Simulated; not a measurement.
# Ca3SbBr: a trial structure relaxed, part 2 of 2

The task: take a trial cell of Ca3SbBr to zero force and stress.

DFT PBE, scalar-relativistic, plane waves, PAW.

## 4. Relaxation repeated from the relaxed cell

input.yaml reads:

```yaml
crystal:
  lattice:
    - [5.4493555147, 0.0, 0.0]
    - [0.0, 5.4493555147, 0.0]
    - [0.0, 0.0, 5.4493555147]
  atoms:
    - { symbol: Ca, position: [0.5, 0.5, 0.0] }
    - { symbol: Ca, position: [0.5, 0.0, 0.5] }
    - { symbol: Ca, position: [0.0, 0.5, 0.5] }
    - { symbol: Sb, position: [0.0, 0.0, 0.0] }
    - { symbol: Br, position: [0.5, 0.5, 0.5] }
basis:
  ecutwfc: 420
kpoints:
  mp_grid: { grid: [8, 8, 8] }
hamiltonian:
  xc: pbe
scf:
  occupations: { method: gaussian, width: 0.1 }
output:
  forces: true
  stress: true
  eigenvalues: true
relax:
  adjacent_minimum: "off"
  f_tol: 0.01
  max_steps: 80
  cell: { stress_tol: 0.05 }
```

Started as:

```
dft run input.yaml --threads 1 --pin off --max-ram 2048MiB --backend cpu --events-out ev --progress --plain --runs-dir out
```

Standard output, shortened:

```text
Warning: RAYON_NUM_THREADS=1 ignored (pool sized by the plan → 1); use --threads N
[...]
Pseudopotentials: kind: paw
Pseudopotential: Ca, paw, valence charge 10, recommended cutoff 420 eV (normal), Ca.paw
Pseudopotential: Sb, paw, valence charge 15, recommended cutoff 420 eV (normal), Sb.paw
Pseudopotential: Br, paw, valence charge 7, recommended cutoff 420 eV (normal), Br.paw
Functional definition: PBE
[...]
Crystal: 5 atoms, lattice volume = 161.821 Å³
Basis set: ecut = 420 eV, 3119 PW (Γ), exchange–correlation on 80×80×80 points (8 copies of the dense FFT grid, shifted against one another)
Bands: 32, of which v1, the nominal top of the filled ones, is band 26 counted from 1 (25 counted from 0)
Symmetry: 48 space group operations
Space group: Pm-3m (ITA 221), of the structure as read, at distance tolerance 5.4e-5 Å
k-points: 35 of 512
[...]
  atom   3  Ca     0.00000000    -0.00000000     0.00000000
  atom   4  Sb    -0.00000000     0.00000000    -0.00000000
  atom   5  Br     0.00000000    -0.00000000    -0.00000000
[...]
--- Stress (GPa, compression-positive) ---
       -0.001832       0.000000       0.000000
        0.000000      -0.001832       0.000000
        0.000000       0.000000      -0.001832
  P = ⅓ Tr σ = -0.0018 GPa (-0.018 kbar)
--- Band table (eV; the first three rows and the last of 35) ---
[...]
--- Relaxed structure (1 steps of the walk, 1 accepted, 1 SCFs on fresh bases) ---
  F+E_penalty+E_count = -14720.93532081 eV   max|allowed force component| = 3.405e-29 eV/Å   (the final SCF, on the basis selected at the relaxed cell)
  cell:  # Å, volume = 161.8212 Å³
    - [5.4493555147, 0.0, 0.0]
    - [0.0, 5.4493555147, 0.0]
    - [0.0, 0.0, 5.4493555147]
  atoms:
    - { symbol: Ca, position: [0.5, 0.5, 0.0] }
    - { symbol: Ca, position: [0.5, 0.0, 0.5] }
    - { symbol: Ca, position: [0.0, 0.5, 0.5] }
    - { symbol: Sb, position: [0.0, 0.0, 0.0] }
    - { symbol: Br, position: [0.5, 0.5, 0.5] }
```

It took 24 s on 1 thread of Arm Neoverse V1, shared host; peak memory 0.47 GiB.

Step by step:

```
step  energy from step 1 (eV/cell)  largest force component (eV/Å)  pressure (GPa)  volume (Å³)
   1                        0.0000                          0.0000            0.00       161.82
   2                        0.0000                          0.0000            0.00       161.82
```

Step 1 is the start. Step 2 repeats the geometry before it on a plane-wave basis chosen anew for that cell, so its energy need not be comparable with the rows above.

|  | before | after | change |
| --- | --- | --- | --- |
| a (Å) | 5.449 | 5.449 | 0.0 % |
| b (Å) | 5.449 | 5.449 | 0.0 % |
| c (Å) | 5.449 | 5.449 | 0.0 % |
| volume (Å³/atom) | 32.36 | 32.36 | 0.0 % |
| shortest distance (Å) | 2.725 | 2.725 | 0.0 % |
| space group (0.01 Å) | Pm-3m | Pm-3m | same |

Forces and stress were held to the start's 48 operations: a distortion of lower symmetry was not tested.

## 5. Outcome

This closing draws on all 2 parts. Changes of volume or cell count from the first structure of part 1.

| quantity | value |
| --- | --- |
| symmetry at the end (tolerance 0.05 Å) | space group Pm-3m (No. 221) |
| conventional cell | a = 5.449 Å, b = 5.449 Å, c = 5.449 Å, α = 90.00°, β = 90.00°, γ = 90.00° |
| volume | 32.36 Å³/atom |
| energy over the elements | -0.53 eV/atom |
| gap on the mesh | none (metal) |

The space group Pm-3m (No. 221) is kept, and the volume per atom grows by 9.1 % from the first guess. A negative formation energy is needed for stability but isn't enough; other structures and compounds were not set against it here. No finished test with a distortion of lower symmetry is shown, so the end may be a saddle point. The runs treat Sb without spin-orbit coupling.
